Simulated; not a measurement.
**C₁₄H₁₄O: one molecule under many settings**

Aim: run C₁₄H₁₄O under a spread of inputs, and see what each costs and gives.

Computed with an electronic-structure code, Gaussian basis. Level: the settings change from run to run.

4 further runs of the same task are left out: 4 that didn't finish.

### Step 1. The molecule

An earlier r2SCAN-D4/def2-SVP relaxation fixed the geometry.

SMILES `c1ccc(CCOc2ccccc2)cc1`, 29 atoms, charge 0, spin multiplicity 1.

Atoms are counted from 1 here; the program's logs count them from 0.

Bond lengths: C1–C2 1.398 Å, C1–C15 1.398 Å, C1–H16 1.094 Å, C2–C3 1.398 Å, C2–H17 1.094 Å, C3–C4 1.404 Å, C3–H18 1.096 Å, C4–C5 1.507 Å, C4–C14 1.404 Å, C5–C6 1.523 Å, C5–H19 1.102 Å, C5–H20 1.102 Å, C6–O7 1.415 Å, C6–H21 1.108 Å, C6–H22 1.108 Å, O7–C8 1.357 Å, C8–C9 1.406 Å, C8–C13 1.404 Å and more. Angles: C2–C1–C15 119.6°, C2–C1–H16 120.2°, C15–C1–H16 120.2°, C1–C2–C3 120.1°, C1–C2–H17 120.1°, C3–C2–H17 119.8°, C2–C3–C4 120.8°, C2–C3–H18 119.8°, C4–C3–H18 119.3°, C3–C4–C5 120.7°, C3–C4–C14 118.5°, C5–C4–C14 120.7°, C4–C5–C6 111.4°, C4–C5–H19 110.8°, C4–C5–H20 110.8°, C6–C5–H19 108.3°, C6–C5–H20 108.3°, H19–C5–H20 107.2° and more.

### Step 2. PBE0/aug-cc-pVDZ

Set apart from the defaults: a grid of angular degree 47, D3(BJ) dispersion, the search for lower states set to off.

Input file in.yaml:

```yaml
crystal:
  periodic: [false, false, false]
  atoms:
    - {symbol: C, position_ang: [-4.738106, 1.236342, 0.207344]}
    - {symbol: C, position_ang: [-4.256926, 0.663833, -0.974142]}
    - {symbol: C, position_ang: [-3.109110, -0.133159, -0.950179]}
    - {symbol: C, position_ang: [-2.423894, -0.372702, 0.251762]}
    - {symbol: C, position_ang: [-1.157225, -1.188544, 0.266672]}
    - {symbol: C, position_ang: [0.068673, -0.314547, 0.038537]}
    - {symbol: O, position_ang: [1.206797, -1.155413, 0.068737]}
    - {symbol: C, position_ang: [2.433015, -0.601612, -0.111536]}
    - {symbol: C, position_ang: [3.520946, -1.491274, -0.069528]}
    - {symbol: C, position_ang: [4.817585, -1.015160, -0.243619]}
    - {symbol: C, position_ang: [5.052953, 0.349352, -0.461904]}
    - {symbol: C, position_ang: [3.969694, 1.227924, -0.503217]}
    - {symbol: C, position_ang: [2.658409, 0.766960, -0.329215]}
    - {symbol: C, position_ang: [-2.913597, 0.213732, 1.429840]}
    - {symbol: C, position_ang: [-4.061105, 1.011270, 1.409944]}
    - {symbol: H, position_ang: [-5.639876, 1.855617, 0.191241]}
    - {symbol: H, position_ang: [-4.783987, 0.830906, -1.918457]}
    - {symbol: H, position_ang: [-2.742889, -0.589517, -1.876606]}
    - {symbol: H, position_ang: [-1.181653, -1.962545, -0.517947]}
    - {symbol: H, position_ang: [-1.037759, -1.707072, 1.232156]}
    - {symbol: H, position_ang: [0.138846, 0.463411, 0.824290]}
    - {symbol: H, position_ang: [-0.004875, 0.205541, -0.936994]}
    - {symbol: H, position_ang: [3.315975, -2.551369, 0.101719]}
    - {symbol: H, position_ang: [5.656177, -1.717478, -0.209397]}
    - {symbol: H, position_ang: [6.072274, 0.720520, -0.598301]}
    - {symbol: H, position_ang: [4.137485, 2.296228, -0.671765]}
    - {symbol: H, position_ang: [1.829045, 1.475744, -0.365563]}
    - {symbol: H, position_ang: [-2.393077, 0.030983, 2.376564]}
    - {symbol: H, position_ang: [-4.433804, 1.452059, 2.339583]}
basis:
  gaussian: {orbitals: aug-cc-pVDZ, final_grid: {core_spheres: 20, valence_spheres: 16, degree: 47}}
hamiltonian: {xc: {name: PBE0}, dispersion: d3bj}
scf: {lower_state_search: off}
```

Command:

```console
> dft run in.yaml --threads 4 --pin off --events-out ev --progress --plain --max-ram 6963MiB
```

Standard output:

```text
Functional definition: PBE0
  name "PBE0"
  cite "Adamo & Barone, J. Chem. Phys. 110, 6158 (1999) doi:10.1063/1.478522"
  cite "Perdew, Burke & Ernzerhof, Phys. Rev. Lett. 77, 3865 (1996) doi:10.1103/PhysRevLett.77.3865"
  parent pbe
  parameter a = 0.25
  parameter kappa = 0.804
  parameter beta = 0.06672455060314922
  exchange = (1 - a)*pbe_x(kappa = kappa, mu = beta*pi^2/3) + a*exact_x
  correlation = pbe_c(beta = beta)
these checks for a lower state are left out or cut short: stability, starts, cluster_reference, orbital_swaps, neighbouring_geometries, increment
4266 factors; their error is unknown
mean field evaluation 1: about -16753.2044 eV, gradient 9.1e1 eV
mean field evaluation 2: about -16746.1846 eV, gradient 1.1e2 eV
mean field evaluation 4: about -16775.2006 eV, gradient 8.5e0 eV
mean field evaluation 8: about -16775.3626 eV, gradient 2.8e-1 eV
mean field evaluation 16: about -16775.3684 eV, gradient 8.9e-4 eV
mean field -16775.36842552 eV, -616.4834188848 hartree, gradient 8.2e-7 eV, S^2 0.000000; 0 other end points of the search recorded, 0 dependent functions left out
reference -16775.36854553 eV, -616.4834232950 hartree; 53, 53 occupied and 418, 418 virtual orbitals, 4266 factors
Total energy: -16776.13432078 eV, -616.5115650163 hartree
Checks for a lower state left out: stability, starts, cluster_reference, orbital_swaps, neighbouring_geometries, increment
```

Wall time 66 s (4 threads of Intel Xeon at 2.50GHz, shared host); peak memory 2.2 GiB.

### Step 3. PBEsol/def2-mTZVPP

Set apart from the defaults: atoms shaken by 0.03 Å, a grid of angular degree 11, D4 dispersion.

Input file in.yaml:

```yaml
crystal:
  periodic: [false, false, false]
  atoms:
    - {symbol: C, position_ang: [-4.701723, 1.292750, 0.176949]}
    - {symbol: C, position_ang: [-4.344614, 0.681596, -1.010979]}
    - {symbol: C, position_ang: [-3.105268, -0.114384, -0.940606]}
    - {symbol: C, position_ang: [-2.388278, -0.352036, 0.217574]}
    - {symbol: C, position_ang: [-1.149333, -1.173867, 0.272565]}
    - {symbol: C, position_ang: [0.105252, -0.291143, 0.047002]}
    - {symbol: O, position_ang: [1.232158, -1.175161, 0.055356]}
    - {symbol: C, position_ang: [2.400374, -0.593624, -0.162962]}
    - {symbol: C, position_ang: [3.492454, -1.528911, -0.059364]}
    - {symbol: C, position_ang: [4.724139, -1.031973, -0.274670]}
    - {symbol: C, position_ang: [5.065643, 0.360994, -0.446098]}
    - {symbol: C, position_ang: [3.930571, 1.229515, -0.513446]}
    - {symbol: C, position_ang: [2.640256, 0.789465, -0.323514]}
    - {symbol: C, position_ang: [-2.899553, 0.218258, 1.394403]}
    - {symbol: C, position_ang: [-4.065041, 1.001639, 1.428905]}
    - {symbol: H, position_ang: [-5.633187, 1.865400, 0.181860]}
    - {symbol: H, position_ang: [-4.775932, 0.827039, -1.916052]}
    - {symbol: H, position_ang: [-2.771953, -0.631700, -1.873388]}
    - {symbol: H, position_ang: [-1.145907, -1.941824, -0.517490]}
    - {symbol: H, position_ang: [-1.056867, -1.752637, 1.257985]}
    - {symbol: H, position_ang: [0.116618, 0.430996, 0.769406]}
    - {symbol: H, position_ang: [0.027993, 0.241223, -1.015447]}
    - {symbol: H, position_ang: [3.377541, -2.550538, 0.099920]}
    - {symbol: H, position_ang: [5.668702, -1.789845, -0.196537]}
    - {symbol: H, position_ang: [6.042613, 0.669628, -0.560318]}
    - {symbol: H, position_ang: [4.103750, 2.295954, -0.674457]}
    - {symbol: H, position_ang: [1.804707, 1.453799, -0.407478]}
    - {symbol: H, position_ang: [-2.416949, -0.002786, 2.366305]}
    - {symbol: H, position_ang: [-4.477287, 1.470680, 2.284849]}
basis:
  gaussian: {orbitals: def2-mTZVPP, final_grid: {core_spheres: 5, valence_spheres: 4, degree: 11}}
hamiltonian: {xc: {name: PBEsol}, dispersion: d4}
scf: {omitted_lower_state_checks: [starts]}
output: {forces: true}
```

Launched as before.

Standard output:

```text
Functional definition: PBEsol
  name "PBEsol"
  cite "Perdew et al., Phys. Rev. Lett. 100, 136406 (2008) doi:10.1103/PhysRevLett.100.136406"
  cite "Perdew, Burke & Ernzerhof, Phys. Rev. Lett. 77, 3865 (1996) doi:10.1103/PhysRevLett.77.3865"
  parent pbesol
  exchange = pbesol_x
  correlation = pbesol_c
these checks for a lower state are left out or cut short: starts
3539 factors; their error is unknown
mean field evaluation 1: about -16674.7829 eV, gradient 1.1e2 eV
mean field evaluation 2: about -16637.5696 eV, gradient 1.6e2 eV
mean field evaluation 4: about -16704.5211 eV, gradient 2.3e1 eV
mean field evaluation 8: about -16705.7545 eV, gradient 3.2e-1 eV
mean field evaluation 16: about -16705.6542 eV, gradient 3.6e-2 eV
mean field -16705.65417544 eV, -613.9214674483 hartree, gradient 2.9e-5 eV, S^2 0.000000; 0 other end points of the search recorded, 0 dependent functions left out
the calculation of the forces begins
reference -16705.65420991 eV, -613.9214687149 hartree; 53, 53 occupied and 307, 307 virtual orbitals, 3539 factors
Total energy: -16705.97690156 eV, -613.9333274146 hartree
Atom 0 at    -4.701723     1.292750     0.176949 Å, force    -0.582024    -0.514247     0.746081 eV/Å
Atom 1 at    -4.344614     0.681596    -1.010979 Å, force     4.752618    -1.535374     3.800970 eV/Å
Atom 2 at    -3.105268    -0.114384    -0.940606 Å, force    -1.605207     0.225397    -1.655800 eV/Å
Atom 3 at    -2.388278    -0.352036     0.217574 Å, force    -0.980074     0.487605     0.600359 eV/Å
Atom 4 at    -1.149333    -1.173867     0.272565 Å, force     0.601676    -0.954864     0.424625 eV/Å
Atom 5 at     0.105252    -0.291143     0.047002 Å, force    -0.817502    -2.221971    -4.069971 eV/Å
Atom 6 at     1.232158    -1.175161     0.055356 Å, force    -1.752991     0.611581     0.107287 eV/Å
Atom 7 at     2.400374    -0.593624    -0.162962 Å, force     2.157007    -0.490862     0.787527 eV/Å
Atom 8 at     3.492454    -1.528911    -0.059364 Å, force    -1.398289     2.970044    -0.908027 eV/Å
Atom 9 at     4.724139    -1.031973    -0.274670 Å, force     5.078076     0.016175     0.306758 eV/Å
Atom 10 at     5.065643     0.360994    -0.446098 Å, force    -4.943770    -1.881425     0.168578 eV/Å
Atom 11 at     3.930571     1.229515    -0.513446 Å, force     2.380537    -0.138975     0.178177 eV/Å
Atom 12 at     2.640256     0.789465    -0.323514 Å, force    -0.149706    -1.652748    -0.364843 eV/Å
Atom 13 at    -2.899553     0.218258     1.394403 Å, force    -0.617239     0.368009     1.196145 eV/Å
Atom 14 at    -4.065041     1.001639     1.428905 Å, force     0.790906    -0.293106    -3.055558 eV/Å
Atom 15 at    -5.633187     1.865400     0.181860 Å, force    -0.013213     0.252682     0.138357 eV/Å
Atom 16 at    -4.775932     0.827039    -1.916052 Å, force    -1.707922     0.488488    -2.855394 eV/Å
Atom 17 at    -2.771953    -0.631700    -1.873388 Å, force    -0.123120     0.330616     0.349757 eV/Å
Atom 18 at    -1.145907    -1.941824    -0.517490 Å, force    -0.011910     0.095940    -0.099878 eV/Å
Atom 19 at    -1.056867    -1.752637     1.257985 Å, force     0.023815     0.954201    -0.932624 eV/Å
Atom 20 at     0.116618     0.430996     0.769406 Å, force     0.393250     2.325314     2.500056 eV/Å
Atom 21 at     0.027993     0.241223    -1.015447 Å, force    -0.147578    -0.965264     1.730526 eV/Å
Atom 22 at     3.377541    -2.550538     0.099920 Å, force    -0.626064    -1.957616     0.339894 eV/Å
Atom 23 at     5.668702    -1.789845    -0.196537 Å, force    -2.145789     1.614692    -0.246191 eV/Å
Atom 24 at     6.042613     0.669628    -0.560318 Å, force     2.257984     0.863651    -0.304371 eV/Å
Atom 25 at     4.103750     2.295954    -0.674457 Å, force    -0.079489     0.167483     0.002967 eV/Å
Atom 26 at     1.804707     1.453799    -0.407478 Å, force    -0.564404     0.522736     0.106174 eV/Å
Atom 27 at    -2.416949    -0.002786     2.366305 Å, force     0.065145     0.009435    -0.244935 eV/Å
Atom 28 at    -4.477287     1.470680     2.284849 Å, force    -0.234721     0.302404     1.253354 eV/Å
Dipole moment:    -0.321493     0.119952     0.015697 e Å
Checks for a lower state left out: starts
```

Run time: 16 s. Hardware: 4 threads of Intel Xeon at 2.50GHz, shared host.

Largest force 6.276 eV/Å, dipole 1.65 D.

### Step 4. r2SCAN0/cc-pVDZ

This run has atoms shaken by 0.08 Å, the search for lower states set to off.

Input file in.yaml:

```yaml
crystal:
  periodic: [false, false, false]
  atoms:
    - {symbol: C, position_ang: [-4.781954, 1.256521, 0.230416]}
    - {symbol: C, position_ang: [-4.312682, 0.826136, -0.945225]}
    - {symbol: C, position_ang: [-3.019874, -0.269593, -0.971433]}
    - {symbol: C, position_ang: [-2.628327, -0.376264, 0.304768]}
    - {symbol: C, position_ang: [-1.160252, -1.127460, 0.261863]}
    - {symbol: C, position_ang: [-0.005491, -0.332161, 0.084120]}
    - {symbol: O, position_ang: [1.213577, -1.120172, 0.033056]}
    - {symbol: C, position_ang: [2.401223, -0.602298, -0.093136]}
    - {symbol: C, position_ang: [3.603314, -1.637595, 0.029771]}
    - {symbol: C, position_ang: [4.929498, -0.899629, -0.005742]}
    - {symbol: C, position_ang: [5.284317, 0.351498, -0.466101]}
    - {symbol: C, position_ang: [3.909619, 1.199796, -0.501399]}
    - {symbol: C, position_ang: [2.594374, 0.856611, -0.308306]}
    - {symbol: C, position_ang: [-2.918794, 0.335435, 1.345475]}
    - {symbol: C, position_ang: [-4.019935, 1.040566, 1.449384]}
    - {symbol: H, position_ang: [-5.573223, 1.879996, 0.213318]}
    - {symbol: H, position_ang: [-4.799925, 0.824307, -1.926179]}
    - {symbol: H, position_ang: [-2.736225, -0.635751, -1.809567]}
    - {symbol: H, position_ang: [-1.180787, -2.026705, -0.516604]}
    - {symbol: H, position_ang: [-0.972182, -1.708736, 1.326332]}
    - {symbol: H, position_ang: [0.126362, 0.412434, 0.826498]}
    - {symbol: H, position_ang: [-0.096334, 0.119169, -0.825233]}
    - {symbol: H, position_ang: [3.323050, -2.621078, 0.078461]}
    - {symbol: H, position_ang: [5.720452, -1.680685, -0.203444]}
    - {symbol: H, position_ang: [6.085599, 0.806525, -0.532771]}
    - {symbol: H, position_ang: [4.158123, 2.225336, -0.695781]}
    - {symbol: H, position_ang: [1.770345, 1.411635, -0.334293]}
    - {symbol: H, position_ang: [-2.476321, -0.092851, 2.311632]}
    - {symbol: H, position_ang: [-4.406111, 1.416282, 2.404693]}
basis:
  gaussian: {orbitals: cc-pVDZ}
hamiltonian: {xc: {name: r2SCAN0}}
scf: {lower_state_search: off}
output: {forces: true}
```

Launched as before.

Standard output, shortened:

```text
Functional definition: r2SCAN0
  name "r2SCAN0"
  cite "Bursch, Neugebauer, Ehlert & Grimme, J. Chem. Phys. 156, 134105 (2022) doi:10.1063/5.0086040"
  cite "Furness, Kaplan, Ning, Perdew & Sun, J. Phys. Chem. Lett. 11, 8208 (2020) doi:10.1021/acs.jpclett.0c02405"
  cite "Furness, Kaplan, Ning, Perdew & Sun, J. Phys. Chem. Lett. 11, 9248 (2020) doi:10.1021/acs.jpclett.0c03077"
  parent r2scan
[...]
2577 factors; integrals over basis functions are off by at most 1.2e-3 eV
[...]
mean field -16774.69355854 eV, -616.4586179805 hartree, gradient 4.3e-6 eV, S^2 0.000000; 0 other end points of the search recorded, 0 dependent functions left out
[...]
reference -16774.69357211 eV, -616.4586184792 hartree; 53, 53 occupied and 227, 227 virtual orbitals, 2577 factors
Total energy: -16774.69357211 eV, -616.4586184792 hartree
[...]
Atom 21 at    -0.096334     0.119169    -0.825233 Å, force     0.007345     1.947048    -3.060455 eV/Å
Atom 22 at     3.323050    -2.621078     0.078461 Å, force    -0.040218    -2.682550     0.395666 eV/Å
Atom 23 at     5.720452    -1.680685    -0.203444 Å, force    -0.168745     0.600940     1.165365 eV/Å
Atom 24 at     6.085599     0.806525    -0.532771 Å, force     8.452359     4.359419    -0.815917 eV/Å
Atom 25 at     4.158123     2.225336    -0.695781 Å, force    -0.259290     0.920284    -0.201374 eV/Å
Atom 26 at     1.770345     1.411635    -0.334293 Å, force    -3.191607     2.999971    -0.269391 eV/Å
Atom 27 at    -2.476321    -0.092851     2.311632 Å, force    -0.103331     1.274927    -1.138418 eV/Å
Atom 28 at    -4.406111     1.416282     2.404693 Å, force     0.225050     0.024844    -0.342868 eV/Å
Dipole moment:    -0.700910     0.267603    -0.046105 e Å
Checks for a lower state left out: stability, starts, cluster_reference, orbital_swaps, neighbouring_geometries, increment
```

Run time: 31 s. Hardware: 4 threads of Intel Xeon at 2.50GHz, shared host.

Largest force 16.436 eV/Å, dipole 3.61 D.

### Step 5. SPW92/6-31G*

Options: charge -1, multiplicity 2, restricted open-shell orbitals, a grid of angular degree 23.

Input file in.yaml:

```yaml
crystal:
  periodic: [false, false, false]
  atoms:
    - {symbol: C, position_ang: [-4.738106, 1.236342, 0.207344]}
    - {symbol: C, position_ang: [-4.256926, 0.663833, -0.974142]}
    - {symbol: C, position_ang: [-3.109110, -0.133159, -0.950179]}
    - {symbol: C, position_ang: [-2.423894, -0.372702, 0.251762]}
    - {symbol: C, position_ang: [-1.157225, -1.188544, 0.266672]}
    - {symbol: C, position_ang: [0.068673, -0.314547, 0.038537]}
    - {symbol: O, position_ang: [1.206797, -1.155413, 0.068737]}
    - {symbol: C, position_ang: [2.433015, -0.601612, -0.111536]}
    - {symbol: C, position_ang: [3.520946, -1.491274, -0.069528]}
    - {symbol: C, position_ang: [4.817585, -1.015160, -0.243619]}
    - {symbol: C, position_ang: [5.052953, 0.349352, -0.461904]}
    - {symbol: C, position_ang: [3.969694, 1.227924, -0.503217]}
    - {symbol: C, position_ang: [2.658409, 0.766960, -0.329215]}
    - {symbol: C, position_ang: [-2.913597, 0.213732, 1.429840]}
    - {symbol: C, position_ang: [-4.061105, 1.011270, 1.409944]}
    - {symbol: H, position_ang: [-5.639876, 1.855617, 0.191241]}
    - {symbol: H, position_ang: [-4.783987, 0.830906, -1.918457]}
    - {symbol: H, position_ang: [-2.742889, -0.589517, -1.876606]}
    - {symbol: H, position_ang: [-1.181653, -1.962545, -0.517947]}
    - {symbol: H, position_ang: [-1.037759, -1.707072, 1.232156]}
    - {symbol: H, position_ang: [0.138846, 0.463411, 0.824290]}
    - {symbol: H, position_ang: [-0.004875, 0.205541, -0.936994]}
    - {symbol: H, position_ang: [3.315975, -2.551369, 0.101719]}
    - {symbol: H, position_ang: [5.656177, -1.717478, -0.209397]}
    - {symbol: H, position_ang: [6.072274, 0.720520, -0.598301]}
    - {symbol: H, position_ang: [4.137485, 2.296228, -0.671765]}
    - {symbol: H, position_ang: [1.829045, 1.475744, -0.365563]}
    - {symbol: H, position_ang: [-2.393077, 0.030983, 2.376564]}
    - {symbol: H, position_ang: [-4.433804, 1.452059, 2.339583]}
basis:
  gaussian: {orbitals: "6-31G*", final_grid: {core_spheres: 8, valence_spheres: 7, degree: 23}}
total_charge: -1
magnetization: {spin_polarized: false, initial_magnetization: 1}
hamiltonian: {xc: {name: SPW92}}
scf: {omitted_lower_state_checks: [starts]}
```

Launched as before.

Standard output:

```text
Functional definition: SPW92
  name "SPW92"
  cite "Dirac, Proc. Camb. Phil. Soc. 26, 376 (1930) doi:10.1017/S0305004100016108"
  cite "Slater, Phys. Rev. 81, 385 (1951) doi:10.1103/PhysRev.81.385"
  cite "Perdew & Wang, Phys. Rev. B 45, 13244 (1992) doi:10.1103/PhysRevB.45.13244"
  exchange = slater_x
  correlation = pw_c
these checks for a lower state are left out or cut short: starts
3033 factors; their error is unknown
mean field evaluation 1: about -16620.1652 eV, gradient 8.8e1 eV
mean field evaluation 2: about -16525.2844 eV, gradient 1.7e2 eV
mean field evaluation 4: about -16638.0889 eV, gradient 2.9e1 eV
mean field evaluation 8: about -16640.1966 eV, gradient 1.5e1 eV
mean field evaluation 16: about -16620.1560 eV, gradient 8.8e1 eV
mean field evaluation 32: about -16641.2275 eV, gradient 2.5e-3 eV
mean field -16641.22747311 eV, -611.5538298075 hartree, gradient 3.5e-6 eV, S^2 0.750000; 0 other end points of the search recorded, 0 dependent functions left out
reference -16641.22750368 eV, -611.5538309311 hartree; 54, 53 occupied and 199, 200 virtual orbitals, 3033 factors
Total energy: -16641.22750368 eV, -611.5538309311 hartree
Checks for a lower state left out: starts
```

It took 33 s on 4 threads of Intel Xeon at 2.50GHz, shared host; peak memory 1.1 GiB.

### Step 6. The runs in one table

```csv
level,charge,multiplicity,geometry,functions,energy (eV),time
PBE0/aug-cc-pVDZ,0,1,relaxed,471,-16776.134,66 s
PBEsol/def2-mTZVPP,0,1,shaken,360,-16705.977,16 s
r2SCAN0/cc-pVDZ,0,1,shaken,280,-16774.694,31 s
SPW92/6-31G*,-1,2,relaxed,253,-16641.228,33 s
```

### Step 7. What came out

| quantity | value |
| --- | --- |
| runs | 4 |
| quickest | PBEsol/def2-mTZVPP, 16 s |
| slowest | PBE0/aug-cc-pVDZ, 66 s |

In words: The runs differ in state or geometry as well as level, so their energies can't be set against each other. PBE0/aug-cc-pVDZ took 4 times as long as PBEsol/def2-mTZVPP. The jobs differ in tasks and options as well as level.
